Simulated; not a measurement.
# Cd5N3: one candidate of a structure search, part 3 of 3

Aim: relax a trial structure of Cd5N3 and see where it ends.

DFT PBE, scalar-relativistic, plane waves, PAW. Earlier steps stand in the parts before.

## (5) Full relaxation

The end of the coarse run is made exact in the group found at a tolerance of 0.06 Å and reduced to its primitive cell.

input.yaml reads:

```yaml
crystal:
  lattice:
    - [-3.142175118, 3.142175118, 3.142175118]
    - [3.142175118, -3.142175118, 3.142175118]
    - [3.142175118, 3.142175118, -3.142175118]
  atoms:
    - { symbol: Cd, position: [0.0, 0.0, 0.0] }
    - { symbol: Cd, position: [0.0, 0.0, 0.5] }
    - { symbol: Cd, position: [0.0, 0.5, 0.0] }
    - { symbol: Cd, position: [0.5, 0.0, 0.0] }
    - { symbol: Cd, position: [0.5, 0.5, 0.5] }
    - { symbol: "N", position: [0.0, 0.5, 0.5], spin: 0.16 }
    - { symbol: "N", position: [0.5, 0.5, 0.0], spin: 0.16 }
    - { symbol: "N", position: [0.5, 0.0, 0.5], spin: 0.16 }
basis:
  ecutwfc: 420
kpoints:
  mp_grid: { grid: [8, 8, 8] }
hamiltonian:
  xc: pbe
scf:
  occupations: { method: gaussian, width: 0.1 }
output:
  forces: true
  stress: true
  eigenvalues: true
  populations: true
  write_density: true
  write_potential: true
  elf: true
  volumetric_format: npy
magnetization:
  spin_polarized: true
relax:
  adjacent_minimum: "off"
  f_tol: 0.01
  max_steps: 80
  cell: { stress_tol: 0.05 }
```

Command:

```sh
> dft run input.yaml --threads 1 --pin off --max-ram 2048MiB --backend cpu --events-out ev --progress --plain --runs-dir out
```

The program printed:

```text
Warning: RAYON_NUM_THREADS=1 ignored (pool sized by the plan → 1); use --threads N
Engine: dft, aarch64-unknown-linux-gnu
Pseudopotentials: kind: paw
Pseudopotential: Cd, paw, valence charge 20, recommended cutoff 420 eV (normal), Cd.paw
Pseudopotential: N, paw, valence charge 5, recommended cutoff 420 eV (normal), N.paw
Functional definition: PBE
  parameter kappa = 0.804
  parameter beta = 0.06672455060314922
  exchange = pbe_x(kappa = kappa, mu = beta*pi^2/3)
  correlation = pbe_c(beta = beta)
Crystal: 8 atoms, lattice volume = 124.094 Å³
Basis set: ecut = 420 eV, 2491 PW (Γ), exchange–correlation on 80×80×80 points (8 copies of the dense FFT grid, shifted against one another)
Bands: 70, of which v1, the nominal top of the filled ones, is band 58 counted from 1 (57 counted from 0)
Symmetry: 48 space group operations
Space group: Im-3m (ITA 229), of the structure as read, at distance tolerance 5.0e-5 Å
Magnetic group: BNS 229.140 (UNI 1642), of the structure as read, at distance tolerance 5.0e-5 Å
k-points: 29 of 512
Non-local potential: Cd, projectors of the file, l = 0: 3, l = 1: 2, l = 2: 2, l = 3: 1
Non-local potential: N, projectors of the file, l = 0: 2, l = 1: 2, l = 2: 1
PAW form: soft (Blöchl's): semilocal exchange-correlation on the pseudo side does not see the compensation charge
PAW one-centre angular grid: Cd, 590 points (default); XC on 64 Gauss nodes
PAW one-centre angular grid: N, 110 points (default); XC on 64 Gauss nodes
Initial density: superposition of atomic densities (chi_scale 0.1, normalization cell, long waves kept (reshape's long-wave potential 0.06 eV rms))
Starting moments: Σ|m| = 0.48 μB on 3 of 8 sites
Initial wavefunctions: pseudopotential atomic-orbital guess
Functional: x = pbe(κ = 0.804, μ = 0.2195149727645171), c = pbe(β = 0.06672455060314922)
iter 1 solved again at ethr=1.10e-3 eV; its pass at ethr=3.10e-3 eV (dr2=1.27e0 eV) is discarded
SCF iter   1: F=—  HF=-42414.332228 eV  |F-HF|=—  |Δ(HF+E_count)|=         —  Δρ=1.97e-2 (↑1.88e-2 ↓1.97e-2)  dr2=1.28e0  dr2_m=6.82e-3  M=0.520 μB ∫|m|=0.592 μB  β_m=1.00  ethr=1.10e-3  ⟨swp⟩=1.7  Hψ=17847  notcnv=0
preconditioner: auto → Kerker (q_TF=auto, 2.694 Å⁻¹)  [metal: Δε(μ)=0.019 eV  Ē_g=12.234 eV  σ=0.100 eV  W_gap=0.11  n_scr=42 (ndim 8)  ℏωp=28.9 eV  f_vac=0.000  D(μ)=5.24/eV (n_scr^D=42)]
spin=Collinear: Kerker preconditioning applied to the charge; magnetization (m = ρ↑ − ρ↓) channel mixes plain (no charge-response kernel on spin).
SCF iter   2: F=—  HF=-42414.212963 eV  |F-HF|=—  |Δ(HF+E_count)|=   1.19e-1  Δρ=1.22e-2 (↑1.12e-2 ↓1.22e-2)  dr2=3.70e-1  dr2_m=7.89e-3  M=0.660 μB ∫|m|=0.759 μB  β_m=1.00  ethr=1.10e-3  ⟨swp⟩=2.0  Hψ=4788  notcnv=0
SCF iter   3: F=—  HF=-42414.214119 eV  |F-HF|=—  |Δ(HF+E_count)|=   1.16e-3  Δρ=6.80e-3 (↑6.80e-3 ↓6.04e-3)  dr2=1.45e-1  dr2_m=7.63e-3  M=0.797 μB ∫|m|=0.932 μB  β_m=1.00  ethr=3.21e-4  ⟨swp⟩=2.0  Hψ=5055  notcnv=0  defer=181
SCF iter   4: F=—  HF=-42414.209423 eV  |F-HF|=—  |Δ(HF+E_count)|=   4.70e-3  Δρ=2.74e-3 (↑2.36e-3 ↓2.74e-3)  dr2=1.02e-2  dr2_m=4.16e-3  M=0.890 μB ∫|m|=1.063 μB  β_m=1.00  ethr=1.26e-4  ⟨swp⟩=2.0  Hψ=4974  notcnv=0  defer=201
SCF iter   5: F=—  HF=-42414.213679 eV  |F-HF|=—  |Δ(HF+E_count)|=   4.26e-3  Δρ=2.01e-3 (↑1.68e-3 ↓2.01e-3)  dr2=4.84e-3  dr2_m=1.71e-3  M=0.944 μB ∫|m|=1.152 μB  β_m=1.00  ethr=8.89e-6  ⟨swp⟩=2.2  Hψ=5701  notcnv=0  defer=201
SCF iter   6: F=—  HF=-42414.218067 eV  |F-HF|=—  |Δ(HF+E_count)|=   4.39e-3  Δρ=9.05e-4 (↑9.05e-4 ↓7.31e-4)  dr2=9.77e-4  dr2_m=5.15e-4  M=0.966 μB ∫|m|=1.203 μB  β_m=1.00  ethr=4.21e-6  ⟨swp⟩=2.0  Hψ=5687  notcnv=0  defer=201
SCF iter   7: F=—  HF=-42414.220355 eV  |F-HF|=—  |Δ(HF+E_count)|=   2.29e-3  Δρ=4.19e-4 (↑4.19e-4 ↓3.87e-4)  dr2=2.50e-4  dr2_m=1.51e-4  M=0.977 μB ∫|m|=1.232 μB  β_m=0.30  ethr=8.50e-7  ⟨swp⟩=2.1  Hψ=6091  notcnv=0  defer=215
Mixer restart at iter 7: flushing history
spin-set hold released at iteration 7 (site moments contracting): the magnetisation degrees of freedom join the quasi-Newton model from the next iteration; the mixer history was flushed
SCF iter   8: F=—  HF=-42414.222095 eV  |F-HF|=—  |Δ(HF+E_count)|=   1.74e-3  Δρ=4.06e-4 (↑4.06e-4 ↓3.73e-4)  dr2=1.81e-4  dr2_m=1.51e-4  M=0.980 μB ∫|m|=1.241 μB  β_m=0.65  ethr=2.17e-7  ⟨swp⟩=2.0  Hψ=5953  notcnv=0  defer=224
SCF iter   9: F=—  HF=-42414.224022 eV  |F-HF|=—  |Δ(HF+E_count)|=   1.93e-3  Δρ=2.24e-4 (↑1.91e-4 ↓2.24e-4)  dr2=4.74e-5  dr2_m=4.59e-5  M=0.992 μB ∫|m|=1.276 μB  β_m=0.82  ethr=1.58e-7  ⟨swp⟩=2.3  Hψ=5932  notcnv=0  defer=224
SCF iter  10: F=—  HF=-42414.224053 eV  |F-HF|=—  |Δ(HF+E_count)|=   3.15e-5  Δρ=8.20e-5 (↑8.20e-5 ↓3.57e-5)  dr2=1.74e-5  dr2_m=8.31e-7  M=0.993 μB ∫|m|=1.286 μB  β_m=0.74  ethr=4.12e-8  ⟨swp⟩=2.0  Hψ=5928  notcnv=0  defer=231
SCF iter  11: F=—  HF=-42414.224051 eV  |F-HF|=—  |Δ(HF+E_count)|=   2.66e-6  Δρ=2.25e-5 (↑1.29e-5 ↓2.25e-5)  dr2=3.16e-6  dr2_m=1.14e-7  M=0.994 μB ∫|m|=1.288 μB  β_m=0.77  ethr=1.51e-8  ⟨swp⟩=2.0  Hψ=5883  notcnv=0  defer=232
SCF iter  12: F=—  HF=-42414.224050 eV  |F-HF|=—  |Δ(HF+E_count)|=   4.05e-7  Δρ=9.54e-6 (↑7.33e-6 ↓9.54e-6)  dr2=5.75e-7  dr2_m=3.45e-8  M=0.994 μB ∫|m|=1.288 μB  β_m=0.88  ethr=2.75e-9  ⟨swp⟩=1.8  Hψ=3974  notcnv=0  defer=234
SCF iter  13: F=—  HF=-42414.224050 eV  |F-HF|=—  |Δ(HF+E_count)|=   5.04e-8  Δρ=1.82e-6 (↑1.82e-6 ↓1.80e-6)  dr2=1.62e-8  dr2_m=1.81e-9  M=0.994 μB ∫|m|=1.288 μB  β_m=0.94  ethr=8.70e-11  ⟨swp⟩=10.0  Hψ=26233  notcnv=0
iter 14 did not close the SCF: its close was put off until two iterations running show no level that it waits for move by more than its bar (scf_convergence_deferred on its scf_iter line)
SCF iter  14: F=-42414.224050 eV  HF=-42414.224050 eV  |F-HF|=4.87e-10  |Δ(HF+E_count)|=  6.62e-10  Δρ=4.30e-7 (↑4.30e-7 ↓4.28e-7)  dr2=7.06e-10  dr2_m=2.34e-11  M=0.994 μB ∫|m|=1.288 μB  β_m=0.85  ethr=1.41e-11  ⟨swp⟩=6.0  Hψ=17018  notcnv=0
SCF iter  15: F=-42414.224050 eV  HF=-42414.224050 eV  |F-HF|=1.46e-11  |Δ(HF+E_count)|=  1.09e-10  Δρ=1.40e-7 (↑1.40e-7 ↓1.39e-7)  dr2=3.24e-11  dr2_m=1.46e-11  M=0.994 μB ∫|m|=1.288 μB  ethr=1.00e-12  ⟨swp⟩=3.7  Hψ=17716  notcnv=0
SCF 1 converged in 15 iterations: F = -42414.224050 eV  dr2 = 3.24e-11
relax step   1: F+E_penalty+E_count = -42414.22405005 eV  Δ(F+E_penalty+E_count) = +0.000e0 eV  max|allowed force component| = 3.285e-29 eV/Å  Δτ_max = 0.0000 Å  P = +0.374 GPa  Ω = 124.094 Å³  (15 SCF iters, accepted)
[... 13 lines left out ...]
relax step   2: F+E_penalty+E_count = -42414.22233225 eV  Δ(F+E_penalty+E_count) = +1.718e-3 eV  max|allowed force component| = 3.968e-29 eV/Å  Δτ_max = 0.0000 Å  P = -0.364 GPa  Ω = 125.075 Å³  energy of the carried Pulay correction = -1.732e-3 eV  (5 SCF iters, dr2 threshold 3.49e-7 eV, accepted)
[... 11 lines left out ...]
relax step   3: F+E_penalty+E_count = -42414.22374547 eV  Δ(F+E_penalty+E_count) = -1.413e-3 eV  max|allowed force component| = 3.058e-29 eV/Å  Δτ_max = 0.0000 Å  P = -0.003 GPa  Ω = 124.590 Å³  energy of the carried Pulay correction = -8.759e-4 eV  (5 SCF iters, dr2 threshold 3.31e-7 eV, accepted)
[... 11 lines left out ...]
relax step   4: F+E_penalty+E_count = -42414.22471038 eV  Δ(F+E_penalty+E_count) = -9.649e-4 eV  max|allowed force component| = 2.419e-29 eV/Å  Δτ_max = 0.0000 Å  P = +0.005 GPa  Ω = 124.590 Å³  stress off target by 4.96e-3 GPa  SCF on the basis re-selected at this cell (its energy is not comparable with the rows above)  (6 SCF iters)
basis re-selected at this cell: Δ(F+E_penalty+E_count) = -9.649e-4 eV, ΔP = +0.008 GPa vs the last step (what re-selecting the basis moved, of the pressure what is left beyond the Pulay correction that the steps carried, after the strain that the cell walked since its last selection, with what the two solves' SCF thresholds leave and, on support functions, any second-order correction that the steps lacked; it is no measure of the basis error at this ecutwfc). This SCF's stress stands 4.96e-3 GPa from its target on what of the cell is left free (relax.cell.stress_tol is 5.00e-2 GPa) and its largest allowed force component is 2.42e-29 eV/Å (relax.f_tol is 1.00e-2 eV/Å): within both
SCF converged after 6 iterations
Magnetization: 0.9967 μB (57.9984 up, 57.0016 down)
Absolute magnetization: 1.2967 μB (∫|ρ↑−ρ↓|, with the PAW one-centre terms)
Spin contamination: 0.0231 ħ² per cell (⟨S²⟩ above its minimum at these occupations)
Per-site moments (μB) at R_I (Å): [(-0.004717766495184372, 1.1239883877572248), (-0.009375384634956532, 1.1239883877572248), (-0.009375384634956367, 1.1239883877572248), (-0.00937538463495676, 1.123988387757225), (-0.009375384634956442, 1.123988387757225), (0.3628071528223751, 1.123988387757225), (0.3628071528223749, 1.123988387757225), (0.36280715282237475, 1.123988387757225)]
Free energy (F): -42414.224710 eV
Harris-Foulkes:  -42414.224710 eV  (|F-HF|=0.00e0)
Internal energy: -42414.209834 eV  (E = F + TS)
E sigma→0 (E₀):  -42414.217272 eV
Entropy (-TS):   -0.014876 eV (-1.860 meV/atom)
Fermi energy:    13.781384 eV
--- Per-component energies (eV) ---
  E_band       = -1934.227028
  E_kinetic    = 2890.032554
  E_local      = -15435.141120  (includes V_loc(G=0)·N_el)
  E_nonlocal   = 306.549246
  E_hartree    = 7192.616393
  E_xc         = -1058.830057
  E_vxc        = -1330.550020  (∫ρ·V_xc dr)
  E_paw        = -20792.132751  (= ΣΔE_a)
  E_vpaw       = -2750.350640  (= ΣTr[D̂ρ^β])
  E_aug_tail   = 0.000299  (compensation charges beyond the density's cutoff)
  E_ewald      = -15517.304398
  E_smearing   = -0.014876  (= −TS)
  E_closure    = 0.000000  (closes the sum)
  Σ components = -42414.224710   (vs F -42414.224710, Δ=0.00e0)
--- Forces (eV/Å), atoms counted from 1 ---
  atom   1  Cd    -0.00000000     0.00000000     0.00000000
  atom   2  Cd     0.00000000     0.00000000    -0.00000000
  atom   3  Cd     0.00000000    -0.00000000    -0.00000000
  atom   4  Cd     0.00000000    -0.00000000     0.00000000
  atom   5  Cd     0.00000000    -0.00000000    -0.00000000
  atom   6  N      0.00000000    -0.00000000    -0.00000000
  atom   7  N      0.00000000     0.00000000    -0.00000000
  atom   8  N      0.00000000    -0.00000000     0.00000000
  max |Σ_I F_I| component: 1.22e-28 eV/Å
--- Stress (GPa, compression-positive) ---
        0.004956       0.000000       0.000000
        0.000000       0.004956      -0.000000
        0.000000       0.000000       0.004956
  P = ⅓ Tr σ = 0.0050 GPa (0.050 kbar)
--- Band table (eV; the first three rows and the last of 58) ---
  k-point 0 ↑: bands = ["-89.8810", "-88.9238", "-88.9222", "-88.9222", "-88.9222", "-50.9386", "-50.9386", "-50.9386", "-50.1017", "-50.1017", "-50.1017", "-50.0927", "-49.9401", "-49.9401", "-49.9401", "-49.9292", "-49.9292", "-49.9292", "-49.9219", "-49.9219", "-0.1644", "0.7700", "0.7700", "3.2361", "3.2361", "3.2361", "3.8154", "3.8154", "3.8333", "4.9369", "4.9369", "4.9369", "5.0086", "5.0086", "5.3093", "5.3093", "5.3093", "5.5179", "5.5179", "5.5179", "5.7475", "5.7475", "5.7929", "5.7929", "5.7929", "5.9277", "5.9277", "5.9277", "9.1032", "10.0726", "10.0726", "10.0726", "10.2808", "10.2808", "10.2808", "13.0660", "13.0660", "13.0660", "14.5582", "14.5582", "14.5582", "16.1576", "16.1576", "16.1576", "17.6471", "20.5599", "20.5599", "20.5599", "24.6497", "24.6497"]
[... 3 lines left out ...]
--- Relaxed structure (3 steps of the walk, 3 accepted, 1 SCFs on fresh bases) ---
  F+E_penalty+E_count = -42414.22471038 eV   max|allowed force component| = 2.419e-29 eV/Å   (the final SCF, on the basis selected at the relaxed cell)
  cell:  # Å, volume = 124.5896 Å³
    - [-3.1463515066067744, 3.1463515066067744, 3.1463515066067744]
    - [3.1463515066067744, -3.1463515066067744, 3.1463515066067744]
    - [3.1463515066067744, 3.1463515066067744, -3.1463515066067744]
  atoms:
    - { symbol: Cd, position: [-1.5482839446883933e-35, 3.8747002842629404e-35, 3.220270988054806e-35] }
    - { symbol: Cd, position: [0.0, 0.0, 0.5] }
    - { symbol: Cd, position: [0.0, 0.5, 0.0] }
    - { symbol: Cd, position: [0.5, 0.0, 0.0] }
    - { symbol: Cd, position: [0.5, 0.5, 0.5] }
    - { symbol: N, position: [4.916727216996379e-35, 0.5, 0.5] }
    - { symbol: N, position: [0.5, 0.5, -6.521626507864468e-35] }
    - { symbol: N, position: [0.5, -1.296893384878341e-34, 0.5] }
--- Löwdin populations: 8 sites ---
  site symbol       q [e]    m [muB]
     0     Cd     19.4191     0.0090
     1     Cd     18.9196    -0.0232
     2     Cd     18.9196    -0.0232
     3     Cd     18.9196    -0.0232
     4     Cd     18.9196    -0.0232
     5      N      6.1646     0.3895
     6      N      6.1646     0.3895
     7      N      6.1646     0.3895
  spilling = 0.012249 (of n_electrons = 115.000000)
```

It took 2.3 min on 1 thread of Arm Neoverse V2, shared host; peak memory 0.63 GiB.

Step by step:

| step | E - E(step 1) (eV/cell) | largest force component (eV/Å) | pressure (GPa) | volume (Å³) |
| --- | --- | --- | --- | --- |
| 1 | 0.0000 | 0.0000 | 0.37 | 124.09 |
| 2 | 0.0017 | 0.0000 | -0.36 | 125.08 |
| 3 | 0.0003 | 0.0000 | 0.00 | 124.59 |
| 4 | -0.0007 | 0.0000 | 0.00 | 124.59 |

Step 1 is the start. Step 4 repeats the geometry before it on a plane-wave basis chosen anew for that cell, so its energy need not be comparable with the rows above. The walk judges its steps with a correction for the finite basis (Pulay term) that this column leaves out, so accepted steps can climb here and lower ones be refused.

Lengths and angles in the start's conventional setting:

|  | before | after | change |
| --- | --- | --- | --- |
| a (Å) | 6.284 | 6.293 | +0.1 % |
| b (Å) | 6.284 | 6.293 | +0.1 % |
| c (Å) | 6.284 | 6.293 | +0.1 % |
| volume (Å³/atom) | 15.51 | 15.57 | +0.4 % |
| shortest distance (Å) | 2.721 | 2.725 | +0.1 % |
| space group (0.01 Å) | Im-3m | Im-3m | same |

Forces and stress were held to the start's 48 operations: a distortion of lower symmetry was not tested.

By site:

```tsv
atom	moment in the atom's sphere (μB)	Löwdin electrons
Cd1	0.00	19.42
Cd2	-0.01	18.92
Cd3	-0.01	18.92
Cd4	-0.01	18.92
Cd5	-0.01	18.92
N6	0.36	6.16
N7	0.36	6.16
N8	0.36	6.16
```

The Löwdin counts miss 1.41 of the 115 electrons, which the atomic orbitals do not span, so they are no charges.

The maps below are laid out on this run's own conventional cell (a, b, c = 6.293, 6.293, 6.293 Å).

Density in a lattice plane of the grid's cell (edges 6.29 and 6.29 Å, at 0.000 of the third edge), which holds Cd and N.

Ten even steps from '0' (0.08 e/Å³) to '9' (26.58 e/Å³):
```
642000000000100000000024
110000000000000000000001
000000000000000000000000
000000000000000000000000
000000000000000000000000
000000000000000000000000
000000000000000000000000
000000000000000000000000
100000000000100000000000
110000000001110000000001
100000000000100000000000
000000000000000000000000
000000000000000000000000
000000000000000000000000
000000000000000000000000
000000000000000000000000
000000000000000000000000
110000000000000000000001
642000000000100000000024
973000000001110000000037
```
Columns run along the first of these edges and rows up along the second, over one cell in 24 and 20 even steps from the bottom left corner. Atoms in the plane (fractional): Cd at (0.00, 0.00), N at (0.50, 0.00), N at (0.00, 0.50), N at (0.50, 0.50).

ELF in the same plane.

Ten even steps from '0' (0.06) to '9' (0.92):
```
865311114787578741111356
443211112588888521111234
221121111246664211112112
111111100011111000111111
111111000000000000011111
211110000011111000001111
654210001256665210001245
887520002688888620002578
468841014887578841014886
048851015884048851015884
468841014887578841014886
887520002688888620002578
654210001256665210001245
211110000011111000001111
111111000000000000011111
111111100011111000111111
221121111246664211112112
443211112588888521111234
865311114787578741111356
985311114773037741111358
```
Columns run along the first of these edges and rows up along the second, over one cell in 24 and 20 even steps from the bottom left corner. Atoms in the plane (fractional): Cd at (0.00, 0.00), N at (0.50, 0.00), N at (0.00, 0.50), N at (0.50, 0.50).

Both are smooth fields of the valence electrons: close to the nuclei they are not physical.

Spin density (up less down) in a lattice plane of the grid's cell (edges 6.29 and 6.29 Å, at 0.000 of the third edge), which holds Cd and N.

Values in e/Å³, 12 rows by 12 columns:
```
0.00 0.00 0.00 0.00 0.00 0.05 0.22 0.05 0.00 0.00 0.00 0.00
0.00 0.00 0.00 0.00 0.00 0.01 0.02 0.01 0.00 0.00 0.00 0.00
0.00 0.00 0.00 0.00 0.00 0.00 0.00 0.00 0.00 0.00 0.00 0.00
0.00 0.00 0.00 0.00 0.00 0.01 0.02 0.01 0.00 0.00 0.00 0.00
0.03 0.05 0.01 0.00 0.01 0.09 0.22 0.09 0.01 0.00 0.01 0.05
0.26 0.22 0.02 0.00 0.02 0.22 0.26 0.22 0.02 0.00 0.02 0.22
0.03 0.05 0.01 0.00 0.01 0.09 0.22 0.09 0.01 0.00 0.01 0.05
0.00 0.00 0.00 0.00 0.00 0.01 0.02 0.01 0.00 0.00 0.00 0.00
0.00 0.00 0.00 0.00 0.00 0.00 0.00 0.00 0.00 0.00 0.00 0.00
0.00 0.00 0.00 0.00 0.00 0.01 0.02 0.01 0.00 0.00 0.00 0.00
0.00 0.00 0.00 0.00 0.00 0.05 0.22 0.05 0.00 0.00 0.00 0.00
0.00 0.00 0.00 0.00 0.00 0.03 0.26 0.03 0.00 0.00 0.00 0.00
```
Columns run along the first of these edges and rows up along the second, over one cell in 12 and 12 even steps from the bottom left corner. Atoms in the plane (fractional): Cd at (0.00, 0.00), N at (0.50, 0.00), N at (0.00, 0.50), N at (0.50, 0.50).

Maxima of ELF outside the ion cores: 0.84 beside N, off the lines to its neighbours, 0.7 Å from N.

## (6) Results

The summary covers parts 1 to 3. Changes of volume or cell count from the first structure of part 1.

```
                                                              quantity                                                                      value
                                symmetry at the end (tolerance 0.05 Å)                                                space group Im-3m (No. 229)
                                                     conventional cell  a = 6.293 Å, b = 6.293 Å, c = 6.293 Å, α = 90.00°, β = 90.00°, γ = 90.00°
                                                                volume                                                              15.57 Å³/atom
energy over the elements (uncorrected; H, N, O, F and Cl as molecules)                                                              +1.26 eV/atom
                                                       gap on the mesh                                                               none (metal)
                                                          total moment                                                               1.00 μB/cell
```

The space group Im-3m (No. 229) is kept, and the volume per atom shrinks by 14.6 % from the first guess. The formation energy is positive, so the separate elements lie lower. No finished test with a distortion of lower symmetry is shown, so the end may be a saddle point. Other magnetic orders were not searched.
